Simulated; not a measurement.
Nudged elastic band run: Zn$_{8}$NO$_{6}$, charge +1

Input:

```yaml
crystal:
  lattice:
    - [-3.2494, -5.628126, 0.0]
    - [4.8741, -2.814063, 0.0]
    - [0.0, 0.0, 5.2038]
  atoms:
    - { symbol: Zn, position: [0.50103821, 0.34367545, -0.00358473] }
    - { symbol: Zn, position: [0.53205323, 0.64793636, 0.51548191] }
    - { symbol: O, position: [0.50883448, 0.32485656, 0.37472232] }
    - { symbol: "N", position: [0.49309992, 0.669185, 0.87664864] }
    - { symbol: Zn, position: [0.25157832, 0.83575103, -0.06469925] }
    - { symbol: Zn, position: [0.25983386, 0.2249748, 0.52832754] }
    - { symbol: O, position: [0.24171797, 0.17347344, 0.89332774] }
    - { symbol: Zn, position: [-0.00860651, 0.33827638, 0.00863038] }
    - { symbol: Zn, position: [-0.03100166, 0.64578614, 0.52478967] }
    - { symbol: O, position: [0.00530753, 0.3326234, 0.38669513] }
    - { symbol: O, position: [-0.00660287, 0.67446783, 0.89241603] }
    - { symbol: Zn, position: [0.73334579, 0.83980303, -0.00291832] }
    - { symbol: Zn, position: [0.75473829, 0.1585748, 0.51034584] }
    - { symbol: O, position: [0.75928508, 0.83605371, 0.37428167] }
    - { symbol: O, position: [0.74931036, 0.17119187, 0.88455383] }
total_charge: 1
basis:
  ecutwfc: 420.0
kpoints:
  mp_grid: { grid: [2, 2, 2] }
hamiltonian:
  xc: pbe
  dispersion: d3bj
  pseudopotentials: { kind: paw, paw: { folder: soft_1 } }
scf:
  occupations: { method: fermi_dirac, width: 0.02 }
  lower_state_search: "off"
neb:
  images: 3
  f_tol: 0.03
  initial_path: idpp
  max_iterations: 59
  optimiser: lbfgs
  final_atoms:
    - { symbol: Zn, position: [0.48982018, 0.27837596, 0.02660799] }
    - { symbol: Zn, position: [0.49825661, 0.66767036, 0.4333973] }
    - { symbol: O, position: [0.5077857, 0.32994225, 0.39158358] }
    - { symbol: "N", position: [0.25663364, 0.83408344, 0.37539884] }
    - { symbol: Zn, position: [0.21753219, 0.85508542, 0.01414138] }
    - { symbol: Zn, position: [0.24839338, 0.15967842, 0.49493572] }
    - { symbol: O, position: [0.24079007, 0.17814896, 0.87332226] }
    - { symbol: Zn, position: [-0.00507889, 0.34463024, 0.00870725] }
    - { symbol: Zn, position: [0.01630867, 0.66354618, 0.49566458] }
    - { symbol: O, position: [0.00024013, 0.33227126, 0.38295954] }
    - { symbol: O, position: [-0.0098316, 0.667265, 0.87285559] }
    - { symbol: Zn, position: [0.7803205, 0.85765462, 0.02284613] }
    - { symbol: Zn, position: [0.75809231, 0.16512757, 0.50684519] }
    - { symbol: O, position: [0.75642259, 0.82898592, 0.39056185] }
    - { symbol: O, position: [0.74431439, 0.17086765, 0.88487279] }
  order_check: true
```

Run as:

```bash
$ dft run input.yaml --threads 1 --pin off --max-ram 3072MiB --backend cpu --events-out ev --progress --plain --runs-dir out
```

Output, in part (warnings, iteration lines):

```
NEB end point (image 0): max|allowed force component| = 7.664e-3 eV/Å (the criterion of neb.relax_end_points is 1.000e-2)
NEB end point (image 4): max|allowed force component| = 6.049e-3 eV/Å (the criterion of neb.relax_end_points is 1.000e-2)
NEB iter   1: max|band force component| = 5.724e0 eV/Å  barrier→ = 3.6746 eV  barrier← = 3.6747 eV  Δτ_max = 0.1123 Å  (66 SCF iters)
NEB iter   2: max|band force component| = 1.833e0 eV/Å  barrier→ = 2.8806 eV  barrier← = 2.8806 eV  Δτ_max = 0.0852 Å  (31 SCF iters)
NEB iter   3: max|band force component| = 1.519e0 eV/Å  barrier→ = 2.4211 eV  barrier← = 2.4211 eV  Δτ_max = 0.1265 Å  (33 SCF iters)
NEB iter   4: max|band force component| = 2.341e0 eV/Å  barrier→ = 2.1448 eV  barrier← = 2.1448 eV  Δτ_max = 0.0505 Å  (36 SCF iters)
NEB iter   5: max|band force component| = 1.027e0 eV/Å  barrier→ = 1.9376 eV  barrier← = 1.9376 eV  Δτ_max = 0.0583 Å  (26 SCF iters)
NEB iter   6: max|band force component| = 7.278e-1 eV/Å  barrier→ = 1.8260 eV  barrier← = 1.8261 eV  Δτ_max = 0.0309 Å  (29 SCF iters)
NEB iter   7: max|band force component| = 9.867e-1 eV/Å  barrier→ = 1.7606 eV  barrier← = 1.7606 eV  Δτ_max = 0.0202 Å  (29 SCF iters)
NEB iter   8: max|band force component| = 5.417e-1 eV/Å  barrier→ = 1.7187 eV  barrier← = 1.7187 eV  Δτ_max = 0.0304 Å  (25 SCF iters)
[... lines left out ...]
NEB iter  59: max|band force component| = 9.052e-2 eV/Å  barrier→ = 1.5799 eV  barrier← = 1.5799 eV  CI = image 2  Δτ_max = 0.0051 Å  (15 SCF iters)
Error: NEB band did not converge after 59 iterations: max|band force component| = 9.05e-2 eV/Å (threshold 3.0e-2); raise `neb.max_iterations` in a new run, which can start from the last band evaluated (`neb.initial_path`, with `crystal.atoms` and `neb.final_atoms` set to its first and last images), …
```

It did not converge within its limit. The band didn't meet its force threshold, so its energies are provisional: the largest band force was still 0.09 eV/Å, and over the last iterations the top stayed at 1.58 eV. Limits of this set-up: coarse k mesh, no spin, though dangling bonds at a vacancy may carry it, a small cell, in which the defect meets its images, charged cell in a uniform background, uncorrected.

Final band (atoms are numbered from 1 in the order of the input):

| image | path coordinate (Å) | energy (eV) | Zn1–N4 (Å) | N4–Zn12 (Å) | N4–Zn6 (Å) |
| --- | --- | --- | --- | --- | --- |
| 0 | 0.00 | 0.00 | 1.94 | 1.94 | 3.44 |
| 1 | 0.99 | 0.76 | 2.28 | 2.00 | 3.06 |
| 2 | 1.99 | 1.58 | 3.28 | 2.51 | 2.05 |
| 3 | 3.15 | 0.74 | 3.88 | 3.85 | 1.94 |
| 4 | 4.32 | 0.00 | 3.44 | 3.60 | 1.94 |

Run time: 23 min on 1 thread of Intel(R) Xeon(R) Platinum 8175M CPU @ 2.50GHz (Skylake/Cascade Lake), with other jobs on the host, peak memory 0.72 GiB.
